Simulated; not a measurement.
# B2O: from the listed structure to its properties, part 2 of 4

Aim: for B2O, relax cell and atoms and compute bands, density of states and charges.

DFT PBE+D3(BJ), scalar-relativistic, plane waves, PAW. Earlier steps stand in the parts before.

## 3. A loose first relaxation

Input file input.yaml:

```yaml
crystal:
  lattice:
    - [2.8790012395, 0.0, 0.0]
    - [-1.4395006198, 2.4932882109, 0.0]
    - [0.0, 0.0, 7.052]
  atoms:
    - { symbol: B, position: [0.0, 0.0, 0.38] }
    - { symbol: B, position: [0.0, 0.0, 0.62] }
    - { symbol: B, position: [0.6666666667, 0.3333333333, 0.023] }
    - { symbol: B, position: [0.3333333333, 0.6666666667, 0.977] }
    - { symbol: O, position: [0.6666666667, 0.3333333333, 0.306] }
    - { symbol: O, position: [0.3333333333, 0.6666666667, 0.694] }
basis:
  ecutwfc: 420
kpoints:
  mp_grid: { grid: [12, 12, 4] }
hamiltonian:
  xc: pbe
  dispersion: d3bj
scf:
  occupations: { method: gaussian, width: 0.1 }
output:
  forces: true
  stress: true
  eigenvalues: true
relax:
  adjacent_minimum: "off"
  f_tol: 0.05
  max_steps: 80
  cell: { stress_tol: 0.5 }
```

Started as:

```
> dft run input.yaml --threads 1 --pin off --max-ram 2560MiB --backend cpu --events-out ev --progress --plain --runs-dir out
```

The program printed:

```text
Warning: RAYON_NUM_THREADS=1 ignored (pool sized by the plan → 1); use --threads N
Engine: dft, aarch64-unknown-linux-gnu
Pseudopotentials: kind: paw
Pseudopotential: B, paw, valence charge 3, recommended cutoff 420 eV (normal), B.paw
Pseudopotential: O, paw, valence charge 6, recommended cutoff 420 eV (normal), O.paw
Functional definition: PBE
  parameter kappa = 0.804
  parameter beta = 0.06672455060314922
  exchange = pbe_x(kappa = kappa, mu = beta*pi^2/3)
  correlation = pbe_c(beta = beta)
Crystal: 6 atoms, lattice volume = 50.621 Å³
Basis set: ecut = 420 eV, 995 PW (Γ), exchange–correlation on 40×40×96 points (8 copies of the dense FFT grid, shifted against one another)
Bands: 18, of which v1, the nominal top of the filled ones, is band 12 counted from 1 (11 counted from 0)
Symmetry: 12 space group operations
Space group: P-3m1 (ITA 164), of the structure as read, at distance tolerance 3.7e-5 Å
k-points: 69 of 576
Non-local potential: B, projectors of the file, l = 0: 2, l = 1: 2, l = 2: 1
Non-local potential: O, projectors of the file, l = 0: 2, l = 1: 2, l = 2: 1
PAW form: soft (Blöchl's): semilocal exchange-correlation on the pseudo side does not see the compensation charge
PAW one-centre angular grid: B, 110 points (default); XC on 64 Gauss nodes
PAW one-centre angular grid: O, 110 points (default); XC on 64 Gauss nodes
Initial density: superposition of atomic densities (neutral atoms: chi_scale 0, normalization atom), corrected by the library's trained network
Initial wavefunctions: pseudopotential atomic-orbital guess
Functional: x = pbe(κ = 0.804, μ = 0.2195149727645171), c = pbe(β = 0.06672455060314922)
SCF iter   1: F=—  HF=-1755.316402 eV  |F-HF|=—  |Δ(HF+E_count)|=         —  Δρ=1.40e-2  dr2=7.75e-2  ethr=1.77e-3  ⟨swp⟩=5.2  Hψ=5635  notcnv=0
preconditioner: auto → none  [metal: Δε(μ)=0.059 eV  Ē_g=12.741 eV  σ=0.100 eV  W_gap=0.32  n_scr=4 (ndim 8)  ℏωp=25.6 eV  f_vac=0.000  D(μ)=2.19/eV (n_scr^D=24)  sad-step TF]
SCF iter   2: F=—  HF=-1755.308097 eV  |F-HF|=—  |Δ(HF+E_count)|=   8.30e-3  Δρ=8.43e-3  dr2=3.67e-2  ethr=3.23e-4  ⟨swp⟩=1.0  Hψ=1794  notcnv=0  defer=1
SCF iter   3: F=—  HF=-1755.299516 eV  |F-HF|=—  |Δ(HF+E_count)|=   8.58e-3  Δρ=6.88e-4  dr2=2.82e-4  ethr=1.53e-4  ⟨swp⟩=2.4  Hψ=1971  notcnv=0  defer=1
SCF iter   4: F=—  HF=-1755.299584 eV  |F-HF|=—  |Δ(HF+E_count)|=   6.88e-5  Δρ=1.63e-4  dr2=2.83e-5  ethr=1.17e-6  ⟨swp⟩=2.6  Hψ=2039  notcnv=0  defer=2
SCF iter   5: F=—  HF=-1755.299578 eV  |F-HF|=—  |Δ(HF+E_count)|=   6.12e-6  Δρ=4.98e-5  dr2=1.59e-6  ethr=1.18e-7  ⟨swp⟩=2.0  Hψ=1692  notcnv=0  defer=4
SCF iter   6: F=-1755.299578 eV  HF=-1755.299578 eV  |F-HF|=3.03e-8  |Δ(HF+E_count)|=   2.94e-7  Δρ=1.03e-5  dr2=3.41e-8  ethr=4.17e-10  ⟨swp⟩=7.2  Hψ=5910  notcnv=0
SCF 1 converged in 6 iterations: F = -1755.299578 eV  dr2 = 3.41e-8
relax step   1: F+E_penalty+E_count = -1755.29957848 eV  Δ(F+E_penalty+E_count) = +0.000e0 eV  max|allowed force component| = 1.166e-1 eV/Å  Δτ_max = 0.0000 Å  P = -21.790 GPa  Ω = 50.621 Å³  (6 SCF iters, dr2 threshold 1.00e-7 eV, accepted)
Crystal: 6 atoms, lattice volume = 47.343 Å³
Basis set: ecut = 420 eV, 931 PW (Γ), exchange–correlation on 40×40×96 points (8 copies of the dense FFT grid, shifted against one another)
Initial density: handed on by an earlier stage of this run
Initial wavefunctions: those handed on with the density
iter 1 solved again at ethr=3.19e-4 eV; its pass at ethr=3.10e-3 eV (dr2=7.65e-2 eV) is discarded
SCF iter   1: F=—  HF=-1756.014268 eV  |F-HF|=—  |Δ(HF+E_count)|=         —  Δρ=1.27e-2  dr2=7.67e-2  ethr=3.19e-4  ⟨swp⟩=1.0  Hψ=8410  notcnv=0
preconditioner: auto → none  [metal: Δε(μ)=0.017 eV  Ē_g=13.446 eV  σ=0.100 eV  W_gap=0.09  n_scr=4 (ndim 8)  ℏωp=26.4 eV  f_vac=0.000  D(μ)=1.55/eV (n_scr^D=4)]
SCF iter   2: F=—  HF=-1755.997488 eV  |F-HF|=—  |Δ(HF+E_count)|=   1.68e-2  Δρ=5.66e-3  dr2=1.73e-2  ethr=3.19e-4  ⟨swp⟩=2.6  Hψ=1974  notcnv=0
SCF iter   3: F=—  HF=-1755.996538 eV  |F-HF|=—  |Δ(HF+E_count)|=   9.49e-4  Δρ=1.55e-3  dr2=7.15e-4  ethr=7.21e-5  ⟨swp⟩=1.0  Hψ=1242  notcnv=0
SCF iter   4: F=—  HF=-1755.996622 eV  |F-HF|=—  |Δ(HF+E_count)|=   8.35e-5  Δρ=3.53e-4  dr2=5.36e-5  ethr=2.98e-6  ⟨swp⟩=2.9  Hψ=1984  notcnv=0
SCF iter   5: F=—  HF=-1755.996562 eV  |F-HF|=—  |Δ(HF+E_count)|=   5.98e-5  Δρ=4.75e-5  dr2=6.29e-7  ethr=2.23e-7  ⟨swp⟩=1.5  Hψ=1588  notcnv=0
SCF iter   6: F=-1755.996562 eV  HF=-1755.996562 eV  |F-HF|=1.06e-8  |Δ(HF+E_count)|=   1.27e-8  Δρ=1.01e-5  dr2=3.52e-8  ethr=2.50e-9  ⟨swp⟩=5.1  Hψ=5147  notcnv=0
SCF 2 converged in 6 iterations: F = -1755.996562 eV  dr2 = 3.52e-8
relax step   2: F+E_penalty+E_count = -1755.99656207 eV  Δ(F+E_penalty+E_count) = -6.970e-1 eV  max|allowed force component| = 7.141e-1 eV/Å  Δτ_max = 0.0521 Å  P = -13.476 GPa  Ω = 47.343 Å³  energy of the carried Pulay correction = +1.382e-2 eV  (6 SCF iters, dr2 threshold 6.00e-7 eV, accepted)
Crystal: 6 atoms, lattice volume = 42.664 Å³
Basis set: ecut = 420 eV, 847 PW (Γ), exchange–correlation on 40×40×96 points (8 copies of the dense FFT grid, shifted against one another)
SCF iter   1: F=—  HF=-1756.503373 eV  |F-HF|=—  |Δ(HF+E_count)|=         —  Δρ=2.57e-2  dr2=1.34e0  ethr=3.10e-3  ⟨swp⟩=6.6  Hψ=6540  notcnv=0
preconditioner: auto → none  [metal: Δε(μ)=0.048 eV  Ē_g=14.885 eV  σ=0.100 eV  W_gap=0.26  n_scr=4 (ndim 8)  ℏωp=27.9 eV  f_vac=0.000  D(μ)=1.37/eV (n_scr^D=4)]
SCF iter   2: F=—  HF=-1756.355065 eV  |F-HF|=—  |Δ(HF+E_count)|=   1.48e-1  Δρ=1.18e-2  dr2=2.88e-1  ethr=3.10e-3  ⟨swp⟩=1.0  Hψ=1795  notcnv=0  defer=3
SCF iter   3: F=—  HF=-1756.311602 eV  |F-HF|=—  |Δ(HF+E_count)|=   4.35e-2  Δρ=2.63e-3  dr2=1.40e-2  ethr=1.20e-3  ⟨swp⟩=1.9  Hψ=1315  notcnv=0  defer=84
SCF iter   4: F=—  HF=-1756.309322 eV  |F-HF|=—  |Δ(HF+E_count)|=   2.28e-3  Δρ=7.20e-4  dr2=3.06e-4  ethr=5.84e-5  ⟨swp⟩=1.0  Hψ=1796  notcnv=0  defer=82
SCF iter   5: F=—  HF=-1756.309260 eV  |F-HF|=—  |Δ(HF+E_count)|=   6.26e-5  Δρ=1.91e-4  dr2=1.49e-5  ethr=1.28e-6  ⟨swp⟩=2.1  Hψ=1723  notcnv=0  defer=82
SCF iter   6: F=—  HF=-1756.309259 eV  |F-HF|=—  |Δ(HF+E_count)|=   9.04e-7  Δρ=5.23e-5  dr2=3.42e-6  ethr=6.19e-8  ⟨swp⟩=2.0  Hψ=1764  notcnv=0  defer=82
SCF iter   7: F=-1756.309258 eV  HF=-1756.309258 eV  |F-HF|=5.94e-8  |Δ(HF+E_count)|=   3.48e-7  Δρ=1.20e-5  dr2=9.98e-8  ethr=2.50e-9  ⟨swp⟩=7.7  Hψ=5550  notcnv=0
SCF 3 converged in 7 iterations: F = -1756.309258 eV  dr2 = 9.98e-8
relax step   3: F+E_penalty+E_count = -1756.30925822 eV  Δ(F+E_penalty+E_count) = -3.127e-1 eV  max|allowed force component| = 1.960e-1 eV/Å  Δτ_max = 0.0536 Å  P = +4.750 GPa  Ω = 42.664 Å³  energy of the carried Pulay correction = +3.525e-2 eV  (7 SCF iters, dr2 threshold 6.00e-7 eV, accepted)
[... from here on, the SCF cycles and remarks between the steps are left out ...]
relax step   4: F+E_penalty+E_count = -1756.44828651 eV  Δ(F+E_penalty+E_count) = -1.390e-1 eV  max|allowed force component| = 9.492e-1 eV/Å  Δτ_max = 0.0350 Å  P = +2.855 GPa  Ω = 43.718 Å³  energy of the carried Pulay correction = +3.024e-2 eV  (7 SCF iters, dr2 threshold 6.00e-7 eV, accepted)
relax step   5: F+E_penalty+E_count = -1756.73422873 eV  Δ(F+E_penalty+E_count) = -2.859e-1 eV  max|allowed force component| = 4.655e-1 eV/Å  Δτ_max = 0.1096 Å  P = +6.553 GPa  Ω = 44.696 Å³  energy of the carried Pulay correction = +2.569e-2 eV  (6 SCF iters, dr2 threshold 6.00e-7 eV, accepted)
relax step   6: F+E_penalty+E_count = -1756.85613981 eV  Δ(F+E_penalty+E_count) = -1.219e-1 eV  max|allowed force component| = 3.307e-1 eV/Å  Δτ_max = 0.0610 Å  P = +2.899 GPa  Ω = 46.957 Å³  energy of the carried Pulay correction = +1.551e-2 eV  (6 SCF iters, dr2 threshold 6.00e-7 eV, accepted)
relax step   7: F+E_penalty+E_count = -1756.83457274 eV  Δ(F+E_penalty+E_count) = +2.157e-2 eV  max|allowed force component| = 1.005e0 eV/Å  Δτ_max = 0.0338 Å  P = -0.763 GPa  Ω = 48.436 Å³  energy of the carried Pulay correction = +9.114e-3 eV  (6 SCF iters, dr2 threshold 6.00e-7 eV, rejected (line search))
relax step   8: F+E_penalty+E_count = -1756.87056743 eV  Δ(F+E_penalty+E_count) = -1.443e-2 eV  max|allowed force component| = 1.152e-1 eV/Å  Δτ_max = 0.0144 Å  P = -0.804 GPa  Ω = 48.228 Å³  energy of the carried Pulay correction = +1.000e-2 eV  (7 SCF iters, accepted)
relax step   9: F+E_penalty+E_count = -1756.87128828 eV  Δ(F+E_penalty+E_count) = -7.209e-4 eV  max|allowed force component| = 9.044e-2 eV/Å  Δτ_max = 0.0097 Å  P = +0.516 GPa  Ω = 48.127 Å³  energy of the carried Pulay correction = +1.044e-2 eV  (6 SCF iters, dr2 threshold 6.00e-7 eV, accepted)
relax step  10: F+E_penalty+E_count = -1756.87173646 eV  Δ(F+E_penalty+E_count) = -4.482e-4 eV  max|allowed force component| = 2.643e-2 eV/Å  Δτ_max = 0.0076 Å  P = +0.081 GPa  Ω = 48.265 Å³  energy of the carried Pulay correction = +9.841e-3 eV  (6 SCF iters, dr2 threshold 6.00e-7 eV, accepted)
relax step  11: F+E_penalty+E_count = -1757.03327456 eV  Δ(F+E_penalty+E_count) = -1.615e-1 eV  max|allowed force component| = 1.237e-1 eV/Å  Δτ_max = 0.0000 Å  P = +3.097 GPa  Ω = 48.265 Å³  stress off target by 9.00e0 GPa  SCF on the basis re-selected at this cell (its energy is not comparable with the rows above)  (6 SCF iters)
relax step  12: F+E_penalty+E_count = -1757.10126736 eV  Δ(F+E_penalty+E_count) = -6.799e-2 eV  max|allowed force component| = 5.118e-2 eV/Å  Δτ_max = 0.0310 Å  P = +1.698 GPa  Ω = 49.730 Å³  energy of the carried Pulay correction = -7.519e-3 eV  (6 SCF iters, dr2 threshold 6.00e-7 eV, accepted)
relax step  13: F+E_penalty+E_count = -1757.11875923 eV  Δ(F+E_penalty+E_count) = -1.749e-2 eV  max|allowed force component| = 6.935e-2 eV/Å  Δτ_max = 0.0322 Å  P = +0.426 GPa  Ω = 51.031 Å³  energy of the carried Pulay correction = -1.401e-2 eV  (6 SCF iters, dr2 threshold 6.00e-7 eV, accepted)
relax step  14: F+E_penalty+E_count = -1757.11644486 eV  Δ(F+E_penalty+E_count) = +2.314e-3 eV  max|allowed force component| = 1.489e-1 eV/Å  Δτ_max = 0.0100 Å  P = -0.363 GPa  Ω = 51.578 Å³  energy of the carried Pulay correction = -1.651e-2 eV  (6 SCF iters, dr2 threshold 6.00e-7 eV, accepted)
relax step  15: F+E_penalty+E_count = -1757.11786775 eV  Δ(F+E_penalty+E_count) = -1.423e-3 eV  max|allowed force component| = 1.757e-2 eV/Å  Δτ_max = 0.0031 Å  P = +0.109 GPa  Ω = 51.416 Å³  energy of the carried Pulay correction = -1.579e-2 eV  (6 SCF iters, dr2 threshold 6.00e-7 eV, accepted)
relax step  16: F+E_penalty+E_count = -1757.15591606 eV  Δ(F+E_penalty+E_count) = -3.805e-2 eV  max|allowed force component| = 1.742e-2 eV/Å  Δτ_max = 0.0000 Å  P = +1.060 GPa  Ω = 51.416 Å³  stress off target by 2.22e0 GPa  SCF on the basis re-selected at this cell (its energy is not comparable with the rows above)  (6 SCF iters)
relax step  17: F+E_penalty+E_count = -1757.16101998 eV  Δ(F+E_penalty+E_count) = -5.104e-3 eV  max|allowed force component| = 6.455e-2 eV/Å  Δτ_max = 0.0230 Å  P = +0.438 GPa  Ω = 52.542 Å³  energy of the carried Pulay correction = -5.780e-3 eV  (6 SCF iters, dr2 threshold 6.00e-7 eV, accepted)
relax step  18: F+E_penalty+E_count = -1757.15731064 eV  Δ(F+E_penalty+E_count) = +3.709e-3 eV  max|allowed force component| = 6.552e-2 eV/Å  Δτ_max = 0.0126 Å  P = -0.248 GPa  Ω = 53.341 Å³  energy of the carried Pulay correction = -1.012e-2 eV  (6 SCF iters, dr2 threshold 6.00e-7 eV, accepted)
relax step  19: F+E_penalty+E_count = -1757.15859107 eV  Δ(F+E_penalty+E_count) = -1.280e-3 eV  max|allowed force component| = 2.420e-2 eV/Å  Δτ_max = 0.0048 Å  P = +0.053 GPa  Ω = 53.333 Å³  energy of the carried Pulay correction = -1.019e-2 eV  (5 SCF iters, dr2 threshold 2.68e-7 eV, accepted)
relax step  20: F+E_penalty+E_count = -1757.17115138 eV  Δ(F+E_penalty+E_count) = -1.256e-2 eV  max|allowed force component| = 2.400e-2 eV/Å  Δτ_max = 0.0000 Å  P = +0.169 GPa  Ω = 53.333 Å³  stress off target by 6.68e-1 GPa  SCF on the basis re-selected at this cell (its energy is not comparable with the rows above)  (6 SCF iters)
relax step  21: F+E_penalty+E_count = -1757.17022739 eV  Δ(F+E_penalty+E_count) = +9.240e-4 eV  max|allowed force component| = 3.349e-2 eV/Å  Δτ_max = 0.0083 Å  P = -0.052 GPa  Ω = 53.762 Å³  energy of the carried Pulay correction = -2.023e-3 eV  (6 SCF iters, dr2 threshold 6.00e-7 eV, accepted)
Basis set: ecut = 420 eV, 1095 PW (Γ), exchange–correlation on 36×36×144 points (8 copies of the dense FFT grid, shifted against one another)
iter 1 solved again at ethr=2.75e-8 eV; its pass at ethr=3.10e-3 eV (dr2=6.59e-6 eV) is discarded
SCF iter   1: F=—  HF=-1757.172268 eV  |F-HF|=—  |Δ(HF+E_count)|=         —  Δρ=1.12e-4  dr2=6.53e-7  ethr=2.75e-8  ⟨swp⟩=3.2  Hψ=10110  notcnv=0
preconditioner: auto → LDOS  [insulator: Δε(μ)=0.168 eV  Ē_g=14.598 eV  σ=0.100 eV  W_gap=0.73  n_scr=6 (ndim 8)  ℏωp=24.8 eV  f_vac=0.032  D(μ)=0.48/eV (n_scr^D=2)  ε∞_Penn≈3.9  β→1.0]
SCF iter   2: F=—  HF=-1757.172337 eV  |F-HF|=—  |Δ(HF+E_count)|=   6.91e-5  Δρ=3.91e-5  dr2=5.41e-7  ethr=2.72e-9  ⟨swp⟩=2.0  Hψ=2048  notcnv=0
SCF iter   3: F=—  HF=-1757.172337 eV  |F-HF|=—  |Δ(HF+E_count)|=   1.22e-7  Δρ=3.01e-5  dr2=4.09e-7  ethr=2.25e-9  ⟨swp⟩=2.0  Hψ=2002  notcnv=0
SCF iter   4: F=—  HF=-1757.172337 eV  |F-HF|=—  |Δ(HF+E_count)|=   2.66e-8  Δρ=1.26e-5  dr2=6.02e-8  ethr=1.71e-9  ⟨swp⟩=2.5  Hψ=1807  notcnv=0
SCF iter   5: F=-1757.172337 eV  HF=-1757.172337 eV  |F-HF|=1.55e-9  |Δ(HF+E_count)|=   6.95e-9  Δρ=2.70e-6  dr2=2.97e-9  ethr=2.50e-11  ⟨swp⟩=3.8  Hψ=5280  notcnv=0
SCF 22 converged in 5 iterations: F = -1757.172337 eV  dr2 = 2.97e-9
relax step  22: F+E_penalty+E_count = -1757.17233669 eV  Δ(F+E_penalty+E_count) = -2.109e-3 eV  max|allowed force component| = 3.357e-2 eV/Å  Δτ_max = 0.0000 Å  P = -0.034 GPa  Ω = 53.762 Å³  stress off target by 9.71e-2 GPa  SCF on the basis re-selected at this cell (its energy is not comparable with the rows above)  (5 SCF iters)
basis re-selected at this cell: Δ(F+E_penalty+E_count) = -2.109e-3 eV, ΔP = +0.019 GPa vs the last step (what re-selecting the basis moved, of the pressure what is left beyond the Pulay correction that the steps carried, after the strain that the cell walked since its last selection, with what the two solves' SCF thresholds leave and, on support functions, any second-order correction that the steps lacked; it is no measure of the basis error at this ecutwfc). The dense FFT grid was sized anew with the basis: this SCF ran on 18×18×72 points, the steps before it on 18×18×64, so part of this shift can come from that change (see relax.cell in the input reference). This SCF's stress stands 9.71e-2 GPa from its target on what of the cell is left free (relax.cell.stress_tol is 5.00e-1 GPa) and its largest allowed force component is 3.36e-2 eV/Å (relax.f_tol is 5.00e-2 eV/Å): within both
SCF converged after 5 iterations
Free energy (F): -1757.172337 eV
Harris-Foulkes:  -1757.172337 eV  (|F-HF|=1.55e-9)
Internal energy: -1757.169951 eV  (E = F + TS)
E sigma→0 (E₀):  -1757.171144 eV
Entropy (-TS):   -0.002386 eV (-0.398 meV/atom)
Fermi energy:    7.174043 eV
--- Per-component energies (eV) ---
  E_band       = -59.869056
  E_kinetic    = 542.411982
  E_local      = -1517.925282  (includes V_loc(G=0)·N_el)
  E_nonlocal   = 145.791620
  E_hartree    = 594.949216
  E_xc         = -273.233223
  E_vxc        = -337.068273  (∫ρ·V_xc dr)
  E_paw        = -631.268656  (= ΣΔE_a)
  E_vpaw       = -82.981254  (= ΣTr[D̂ρ^β])
  E_aug_tail   = 0.004985  (compensation charges beyond the density's cutoff)
  E_ewald      = -617.095338
  E_disp       = -0.805255  (pairwise vdW)
  E_smearing   = -0.002386  (= −TS)
  E_closure    = 0.000000  (closes the sum)
  Σ components = -1757.172337   (vs F -1757.172337, Δ=0.00e0)
--- Forces (eV/Å), atoms counted from 1 ---
  atom   1  B     -0.00000000    -0.00000000     0.00138199
  atom   2  B      0.00000000     0.00000000    -0.00138199
  atom   3  B     -0.00000000     0.00000000    -0.03357410
  atom   4  B      0.00000000     0.00000000     0.03357410
  atom   5  O     -0.00000000    -0.00000000     0.00745310
  atom   6  O      0.00000000     0.00000000    -0.00745310
  max |Σ_I F_I| component: 7.86e-17 eV/Å
--- Stress (GPa, compression-positive) ---
       -0.097120       0.000000      -0.000000
        0.000000      -0.097120       0.000000
        0.000000       0.000000       0.093560
  P = ⅓ Tr σ = -0.0336 GPa (-0.336 kbar)
--- Band table (eV; the first three rows and the last of 69) ---
  k-point 0: bands = ["-17.2950", "-16.7630", "-5.8192", "-4.1461", "0.0093", "1.2138", "1.2138", "1.3111", "1.3111", "2.6746", "4.8784", "10.6461", "10.8327", "10.8327", "11.3842", "12.3297", "13.0946", "13.0946"]
  k-point 1: bands = ["-17.2950", "-16.7631", "-5.8128", "-4.1652", "0.1085", "1.2142", "1.2142", "1.3116", "1.3116", "2.4436", "5.0874", "10.4035", "10.8328", "10.8328", "11.6309", "12.2368", "13.0948", "13.0948"]
  k-point 2: bands = ["-17.2950", "-16.7630", "-5.8063", "-4.1843", "0.2203", "1.2145", "1.2145", "1.3120", "1.3120", "2.2227", "5.2773", "10.2150", "10.8330", "10.8330", "11.9389", "12.0259", "13.0950", "13.0950"]
  k-point 68: bands = ["-14.6318", "-14.6318", "-4.4062", "-3.7693", "-3.7693", "-3.7009", "1.1467", "1.1467", "1.3559", "1.3559", "1.6698", "3.1327", "9.8770", "9.8770", "11.6532", "11.6532", "15.0794", "16.5002"]
--- Relaxed structure (18 steps of the walk, 17 accepted, 4 SCFs on fresh bases) ---
  F+E_penalty+E_count = -1757.17233669 eV   max|allowed force component| = 3.357e-2 eV/Å   (the final SCF, on the basis selected at the relaxed cell)
  cell:  # Å, volume = 53.7619 Å³
    - [2.5441024192000516, 2.5509604892398668e-11, 2.597007268460704e-17]
    - [-1.2720512096221177, 2.203257324843937, -1.2985036342529043e-17]
    - [6.361266888683232e-17, -5.43688430347189e-32, 9.591237404597189]
  atoms:
    - { symbol: B, position: [2.635624418767889e-18, -3.051223691298966e-29, 0.409075292718225] }
    - { symbol: B, position: [-2.6356244187679e-18, 3.051257539443702e-29, 0.590924707281775] }
    - { symbol: B, position: [0.6666666666666667, 0.3333333333333333, 0.029647384627360968] }
    - { symbol: B, position: [0.33333333333333337, 0.6666666666666666, 0.9703526153726392] }
    - { symbol: O, position: [0.6666666666666667, 0.3333333333333333, 0.35120877412285423] }
    - { symbol: O, position: [0.33333333333333337, 0.6666666666666666, 0.6487912258771459] }
```

It took 95 s on 1 thread of Arm Neoverse V1, shared host; peak memory 0.35 GiB.

The steps of the relaxation:

| step | energy from step 1 (eV/cell) | largest force component (eV/Å) | pressure (GPa) | volume (Å³) |
| --- | --- | --- | --- | --- |
| 1 | 0.0000 | 0.1166 | -21.79 | 50.62 |
| 2 | -0.6970 | 0.7141 | -13.48 | 47.34 |
| 3 | -1.0097 | 0.1960 | 4.75 | 42.66 |
| 4 | -1.1487 | 0.9492 | 2.85 | 43.72 |
| 5 | -1.4347 | 0.4655 | 6.55 | 44.70 |
| 6 | -1.5566 | 0.3307 | 2.90 | 46.96 |
| 7 | -1.5350 | 1.0048 | -0.76 | 48.44 |
| 8 | -1.5710 | 0.1152 | -0.80 | 48.23 |
| 9 | -1.5717 | 0.0904 | 0.52 | 48.13 |
| 10 | -1.5722 | 0.0264 | 0.08 | 48.27 |
| 11 | -1.7337 | 0.1237 | 3.10 | 48.27 |
| 12 | -1.8017 | 0.0512 | 1.70 | 49.73 |
| 13 | -1.8192 | 0.0693 | 0.43 | 51.03 |
| 14 | -1.8169 | 0.1489 | -0.36 | 51.58 |
| 15 | -1.8183 | 0.0176 | 0.11 | 51.42 |
| 16 | -1.8563 | 0.0174 | 1.06 | 51.42 |
| 17 | -1.8614 | 0.0646 | 0.44 | 52.54 |
| 18 | -1.8577 | 0.0655 | -0.25 | 53.34 |
| 19 | -1.8590 | 0.0242 | 0.05 | 53.33 |
| 20 | -1.8716 | 0.0240 | 0.17 | 53.33 |
| 21 | -1.8706 | 0.0335 | -0.05 | 53.76 |
| 22 | -1.8728 | 0.0336 | -0.03 | 53.76 |

Step 1 is the start. Steps 11, 16, 20, 22 each repeat the geometry before them on a plane-wave basis chosen anew, so the energy can jump there without any move. Step 7 was tried and not accepted. The walk judges its steps with a correction for the finite basis (Pulay term) that this column leaves out, so accepted steps can climb here and lower ones be refused.

|  | before | after | change |
| --- | --- | --- | --- |
| a (Å) | 2.879 | 2.544 | -11.6 % |
| b (Å) | 2.879 | 2.544 | -11.6 % |
| c (Å) | 7.052 | 9.591 | +36.0 % |
| volume (Å³/atom) | 8.44 | 8.96 | +6.2 % |
| shortest distance (Å) | 1.692 | 1.570 | -7.2 % |
| space group (0.01 Å) | P-3m1 | P-3m1 | same |

Forces and stress were held to the start's 12 operations: a distortion of lower symmetry was not tested.

[end of part 2 of 4]
